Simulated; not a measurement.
# BH₈NSi₂: one molecule under many settings, part 2 of 2

Gaussian basis; the settings change from run to run. The steps go on from the part before.

### 7 wB97M-V/aug-cc-pVDZ

Options: charge +1, multiplicity 2.

File in.yaml:

```yaml
crystal:
  periodic: [false, false, false]
  atoms:
    - {symbol: B, position_ang: [-1.727376, 1.914585, 0.173247]}
    - {symbol: Si, position_ang: [-0.956339, 0.129705, -0.308285]}
    - {symbol: N, position_ang: [0.576605, -0.173823, 0.440117]}
    - {symbol: Si, position_ang: [1.791339, -1.306216, -0.025664]}
    - {symbol: H, position_ang: [-2.659933, 2.345277, -0.440327]}
    - {symbol: H, position_ang: [-1.331418, 2.569667, 1.094328]}
    - {symbol: H, position_ang: [-2.013407, -0.860355, 0.089786]}
    - {symbol: H, position_ang: [-0.779403, -0.035027, -1.778108]}
    - {symbol: H, position_ang: [0.714484, 0.282417, 1.330928]}
    - {symbol: H, position_ang: [1.744850, -2.578745, 0.749713]}
    - {symbol: H, position_ang: [3.144660, -0.718389, 0.168142]}
    - {symbol: H, position_ang: [1.572736, -1.624298, -1.459773]}
basis:
  gaussian: {orbitals: aug-cc-pVDZ}
total_charge: 1
magnetization: {spin_polarized: true, initial_magnetization: 1}
hamiltonian: {xc: {name: wB97M-V}}
```

Launch:

```console
> dft run in.yaml --threads 4 --pin off --events-out ev --progress --plain --max-ram 10444MiB
```

Output, cut to the lines that bear on the results:

```text
Functional definition: wB97M-V
  name "wB97M-V"
  cite "Mardirossian & Head-Gordon, J. Chem. Phys. 144, 214110 (2016) doi:10.1063/1.4952647"
  cite "Becke, J. Chem. Phys. 107, 8554 (1997) doi:10.1063/1.475007"
  cite "Vydrov & Van Voorhis, J. Chem. Phys. 133, 244103 (2010) doi:10.1063/1.3521275"
  # Of w^i u^j: cxij and so on, Table III.
[...]
  gx(w, u) = 1 - cx + cx01*u + cx10*w
  gss(w, u) = css00 + css04*u^4 + css10*w + css20*w^2 + css43*w^4*u^3
  gos(w, u) = cos00 + cos10*w + (cos20 + cos21*u)*w^2 + (cos60 + cos61*u)*w^6
[...]
      + integral(e_c_pw_mod_opposite_spin*gos(b97_w_opposite, b97_u_opposite)) + vv10(b, c)
1613 factors; their error is unknown
743 factors; integrals over basis functions are off by at most 7.2e-6 eV
[...]
mean field -18039.50132364 eV, -662.9394460306 hartree, gradient 5.6e-5 eV, S^2 0.758995; 2 other end points of the search recorded, 0 dependent functions left out
reference -18039.50142328 eV, -662.9394496922 hartree; 24, 23 occupied and 148, 149 virtual orbitals, 1613 factors
Total energy: -18039.50142328 eV, -662.9394496922 hartree
```

Run time: 19 s. Hardware: 4 threads, shared host; peak memory 1 GiB.

⟨S²⟩ 0.759.

### 8 r2SCAN0/aug-cc-pVTZ

Set apart from the defaults: coordinates scaled by 1.12, D3(BJ) with three-body dispersion.

File in.yaml:

```yaml
crystal:
  periodic: [false, false, false]
  atoms:
    - {symbol: B, position_ang: [-1.934662, 2.144336, 0.194037]}
    - {symbol: Si, position_ang: [-1.071100, 0.145269, -0.345280]}
    - {symbol: N, position_ang: [0.645798, -0.194681, 0.492931]}
    - {symbol: Si, position_ang: [2.006300, -1.462962, -0.028743]}
    - {symbol: H, position_ang: [-2.979125, 2.626711, -0.493167]}
    - {symbol: H, position_ang: [-1.491188, 2.878027, 1.225647]}
    - {symbol: H, position_ang: [-2.255015, -0.963597, 0.100561]}
    - {symbol: H, position_ang: [-0.872931, -0.039231, -1.991481]}
    - {symbol: H, position_ang: [0.800223, 0.316307, 1.490639]}
    - {symbol: H, position_ang: [1.954232, -2.888194, 0.839679]}
    - {symbol: H, position_ang: [3.522019, -0.804595, 0.188319]}
    - {symbol: H, position_ang: [1.761464, -1.819213, -1.634946]}
basis:
  gaussian: {orbitals: aug-cc-pVTZ}
hamiltonian: {xc: {name: r2SCAN0}, dispersion: d3bjatm}
```

Launched as before.

Output, cut to the lines that bear on the results:

```text
Functional definition: r2SCAN0
  name "r2SCAN0"
  cite "Bursch, Neugebauer, Ehlert & Grimme, J. Chem. Phys. 156, 134105 (2022) doi:10.1063/5.0086040"
  cite "Furness, Kaplan, Ning, Perdew & Sun, J. Phys. Chem. Lett. 11, 8208 (2020) doi:10.1021/acs.jpclett.0c02405"
  cite "Furness, Kaplan, Ning, Perdew & Sun, J. Phys. Chem. Lett. 11, 9248 (2020) doi:10.1021/acs.jpclett.0c03077"
  parent r2scan
[...]
1660 factors; their error is unknown
[...]
mean field -18046.85980493 eV, -663.2098652301 hartree, gradient 4.7e-5 eV, S^2 0.000000; 0 other end points of the search recorded, 0 dependent functions left out
reference -18046.85982997 eV, -663.2098661505 hartree; 24, 24 occupied and 352, 352 virtual orbitals, 1660 factors
Total energy: -18046.95026378 eV, -663.2131895318 hartree
```

Run time: 9.5 s. Hardware: 4 threads, shared host; peak memory 1.1 GiB.

### 9 HSE06/pcseg-2

This run has charge +1, multiplicity 2, a grid of angular degree 47, D4 dispersion.

File in.yaml:

```yaml
crystal:
  periodic: [false, false, false]
  atoms:
    - {symbol: B, position_ang: [-1.727376, 1.914585, 0.173247]}
    - {symbol: Si, position_ang: [-0.956339, 0.129705, -0.308285]}
    - {symbol: N, position_ang: [0.576605, -0.173823, 0.440117]}
    - {symbol: Si, position_ang: [1.791339, -1.306216, -0.025664]}
    - {symbol: H, position_ang: [-2.659933, 2.345277, -0.440327]}
    - {symbol: H, position_ang: [-1.331418, 2.569667, 1.094328]}
    - {symbol: H, position_ang: [-2.013407, -0.860355, 0.089786]}
    - {symbol: H, position_ang: [-0.779403, -0.035027, -1.778108]}
    - {symbol: H, position_ang: [0.714484, 0.282417, 1.330928]}
    - {symbol: H, position_ang: [1.744850, -2.578745, 0.749713]}
    - {symbol: H, position_ang: [3.144660, -0.718389, 0.168142]}
    - {symbol: H, position_ang: [1.572736, -1.624298, -1.459773]}
basis:
  gaussian: {orbitals: pcseg-2, final_grid: {core_spheres: 20, valence_spheres: 16, degree: 47}}
total_charge: 1
magnetization: {spin_polarized: true, initial_magnetization: 1}
hamiltonian: {xc: {name: HSE06}, dispersion: d4}
output: {forces: true}
```

The command is unchanged.

Output:

```text
Functional definition: HSE06
  name "HSE06"
  cite "Heyd, Scuseria & Ernzerhof, J. Chem. Phys. 118, 8207 (2003) doi:10.1063/1.1564060"
  cite "Krukau, Vydrov, Izmaylov & Scuseria, J. Chem. Phys. 125, 224106 (2006) doi:10.1063/1.2404663"
  cite "Heyd & Scuseria, J. Chem. Phys. 120, 7274 (2004) doi:10.1063/1.1668634"
  cite "Ernzerhof & Perdew, J. Chem. Phys. 109, 3313 (1998) doi:10.1063/1.476928"
  cite "Perdew, Burke & Ernzerhof, Phys. Rev. Lett. 77, 3865 (1996) doi:10.1103/PhysRevLett.77.3865"
  parent pbe
  parameter a = 0.25
  parameter omega = 0.11/bohr
  # The whole range is PBE's own exchange, as in plane waves. The composition of these papers is wPBEh.
  exchange = pbe_x - a*pbe_x_sr(omega) + a*exact_x_sr(omega)
  correlation = pbe_c
1336 factors; their error is unknown
99 factors; integrals over basis functions are off by at most 8.0e-7 eV
mean field evaluation 1: about -18020.1681 eV, gradient 5.7e1 eV
mean field evaluation 2: about -17973.5940 eV, gradient 9.5e1 eV
mean field evaluation 4: about -18030.6885 eV, gradient 1.8e1 eV
mean field evaluation 8: about -18034.0683 eV, gradient 6.2e-1 eV
mean field evaluation 16: about -18034.1028 eV, gradient 1.2e-3 eV
mean field -18034.10279709 eV, -662.7410538393 hartree, gradient 6.6e-5 eV, S^2 0.759907; 1 other end points of the search recorded, 0 dependent functions left out
the calculation of the forces begins
reference -18034.10286718 eV, -662.7410564151 hartree; 24, 23 occupied and 216, 217 virtual orbitals, 1336 factors
Total energy: -18034.27357615 eV, -662.7473298539 hartree
Atom 0 at    -1.727376     1.914585     0.173247 Å, force    -0.329109     0.898132     0.578455 eV/Å
Atom 1 at    -0.956339     0.129705    -0.308285 Å, force    -0.831639     0.310402    -1.539450 eV/Å
Atom 2 at     0.576605    -0.173823     0.440117 Å, force    -0.534372     0.023675     0.829052 eV/Å
Atom 3 at     1.791339    -1.306216    -0.025664 Å, force     1.857028    -0.947296    -1.422655 eV/Å
Atom 4 at    -2.659933     2.345277    -0.440327 Å, force     0.143349    -0.344697    -0.167637 eV/Å
Atom 5 at    -1.331418     2.569667     1.094328 Å, force     0.143721    -0.230648    -0.093180 eV/Å
Atom 6 at    -2.013407    -0.860355     0.089786 Å, force     0.120418    -0.079075     0.431305 eV/Å
Atom 7 at    -0.779403    -0.035027    -1.778108 Å, force     0.165299    -0.156440     0.214857 eV/Å
Atom 8 at     0.714484     0.282417     1.330928 Å, force     0.030595     0.128607     0.451551 eV/Å
Atom 9 at     1.744850    -2.578745     0.749713 Å, force    -0.368091     0.144682     0.344594 eV/Å
Atom 10 at     3.144660    -0.718389     0.168142 Å, force    -0.202819     0.145922     0.187392 eV/Å
Atom 11 at     1.572736    -1.624298    -1.459773 Å, force    -0.194380     0.106737     0.185717 eV/Å
Dipole moment:    -0.067904     0.098890     0.299720 e Å
```

Wall time 13 s (4 threads, shared host); peak memory 0.87 GiB.

Largest force 2.524 eV/Å, ⟨S²⟩ 0.760.

### 10 B2PLYP/aug-cc-pVTZ

This run has a grid of angular degree 11, the search for lower states set to off.

in.yaml: that of step 9 with these lines changed.

```diff
@@ -16,6 +16,5 @@
 basis:
-  gaussian: {orbitals: pcseg-2, final_grid: {core_spheres: 20, valence_spheres: 16, degree: 47}}
-total_charge: 1
-magnetization: {spin_polarized: true, initial_magnetization: 1}
-hamiltonian: {xc: {name: HSE06}, dispersion: d4}
+  gaussian: {orbitals: aug-cc-pVTZ, final_grid: {core_spheres: 5, valence_spheres: 4, degree: 11}}
+hamiltonian: {xc: {name: B2PLYP}}
+scf: {lower_state_search: off}
 output: {forces: true}
```

The command is unchanged.

Output, cut to the lines that bear on the results:

```text
Functional definition: B2PLYP
  name "B2PLYP"
  cite "Grimme, J. Chem. Phys. 124, 034108 (2006) doi:10.1063/1.2148954"
  cite "Becke, Phys. Rev. A 38, 3098 (1988) doi:10.1103/PhysRevA.38.3098"
  cite "Lee, Yang & Parr, Phys. Rev. B 37, 785 (1988) doi:10.1103/PhysRevB.37.785"
[...]
2080 factors; integrals over basis functions are off by at most 1.4e-3 eV
[...]
mean field -18039.59476647 eV, -662.9428799912 hartree, gradient 9.1e-6 eV, S^2 0.000000; 0 other end points of the search recorded, 0 dependent functions left out
12 core orbitals not correlated: weight in the atoms' cores, before any rotation towards them, 1.000 or more for the frozen orbitals, at most 0.000 for the correlated occupied ones
reference -18039.59509770 eV, -662.9428921637 hartree; 12, 12 occupied and 352, 352 virtual orbitals, 2080 factors
second order -19.04198188 eV of doubles, -0.00000000 eV of singles
[...]
Atom 3 at     1.791339    -1.306216    -0.025664 Å, force     0.335726    -0.248966    -0.119992 eV/Å
Atom 4 at    -2.659933     2.345277    -0.440327 Å, force     0.128888    -0.056149     0.088893 eV/Å
Atom 5 at    -1.331418     2.569667     1.094328 Å, force    -0.077918    -0.075413    -0.118122 eV/Å
Atom 6 at    -2.013407    -0.860355     0.089786 Å, force     0.062466     0.039007    -0.030898 eV/Å
Atom 7 at    -0.779403    -0.035027    -1.778108 Å, force     0.000672     0.002460     0.096018 eV/Å
Atom 8 at     0.714484     0.282417     1.330928 Å, force    -0.002420     0.028742    -0.056474 eV/Å
Atom 9 at     1.744850    -2.578745     0.749713 Å, force     0.002649     0.083831    -0.055676 eV/Å
Atom 10 at     3.144660    -0.718389     0.168142 Å, force    -0.082109    -0.051920    -0.015223 eV/Å
Atom 11 at     1.572736    -1.624298    -1.459773 Å, force     0.009671     0.005630     0.096830 eV/Å
Dipole moment:     0.003899     0.154362     0.167306 e Å
Checks for a lower state left out: starts, cluster_reference, orbital_swaps, neighbouring_geometries, increment
```

Run time: 27 s. Hardware: 4 threads, shared host; peak memory 1.8 GiB.

Largest force 0.435 eV/Å, dipole 1.09 D.

### 11 All runs side by side

| level | charge | multiplicity | geometry | functions | energy (eV) | time |
| --- | --- | --- | --- | --- | --- | --- |
| PBE0-DH/cc-pVTZ | 0 | 1 | relaxed | 240 | -18042.716 | 11 s |
| BLYP/def2-mTZVPP | 0 | 1 | relaxed | 137 | -18051.782 | 1 s |
| PBE0/def2-SVP | 0 | 1 | relaxed | 104 | -18035.555 | 1.3 s |
| B3LYP5/def2-TZVP | 0 | 1 | relaxed | 184 | -18049.911 | 2.5 s |
| SVWN5/def2-mTZVP | 0 | 1 | shaken | 106 | -17967.292 | 0.5 s |
| wB97M-V/aug-cc-pVDZ | 1 | 2 | relaxed | 172 | -18039.501 | 19 s |
| r2SCAN0/aug-cc-pVTZ | 0 | 1 | scaled | 376 | -18046.950 | 9.5 s |
| HSE06/pcseg-2 | 1 | 2 | relaxed | 240 | -18034.274 | 13 s |
| B2PLYP/aug-cc-pVTZ | 0 | 1 | relaxed | 376 | -18044.736 | 27 s |

### 12 Results

The summary covers parts 1 to 2.

| quantity | value |
| --- | --- |
| runs | 9 |
| quickest | SVWN5/def2-mTZVP, 0.5 s |
| slowest | B2PLYP/aug-cc-pVTZ, 27 s |
| spread of total energies, same state and geometry | 16.2 eV |
| dipole, same state and geometry | 1.09 to 1.18 D |

**Reading.** B2PLYP/aug-cc-pVTZ took 54 times as long as SVWN5/def2-mTZVP. The jobs differ in tasks and options as well as level. The totals spread over 16 eV; they can't be compared across methods or bases. At the PBE0-D4/def2-TZVP geometry and in the same state, runs without warnings or point charges leave forces up to 0.43 eV/Å (B2PLYP/aug-cc-pVTZ), against 2.2 eV/Å where the atoms were moved. At that geometry and state the dipole changes by 8 % between the lowest and highest value.
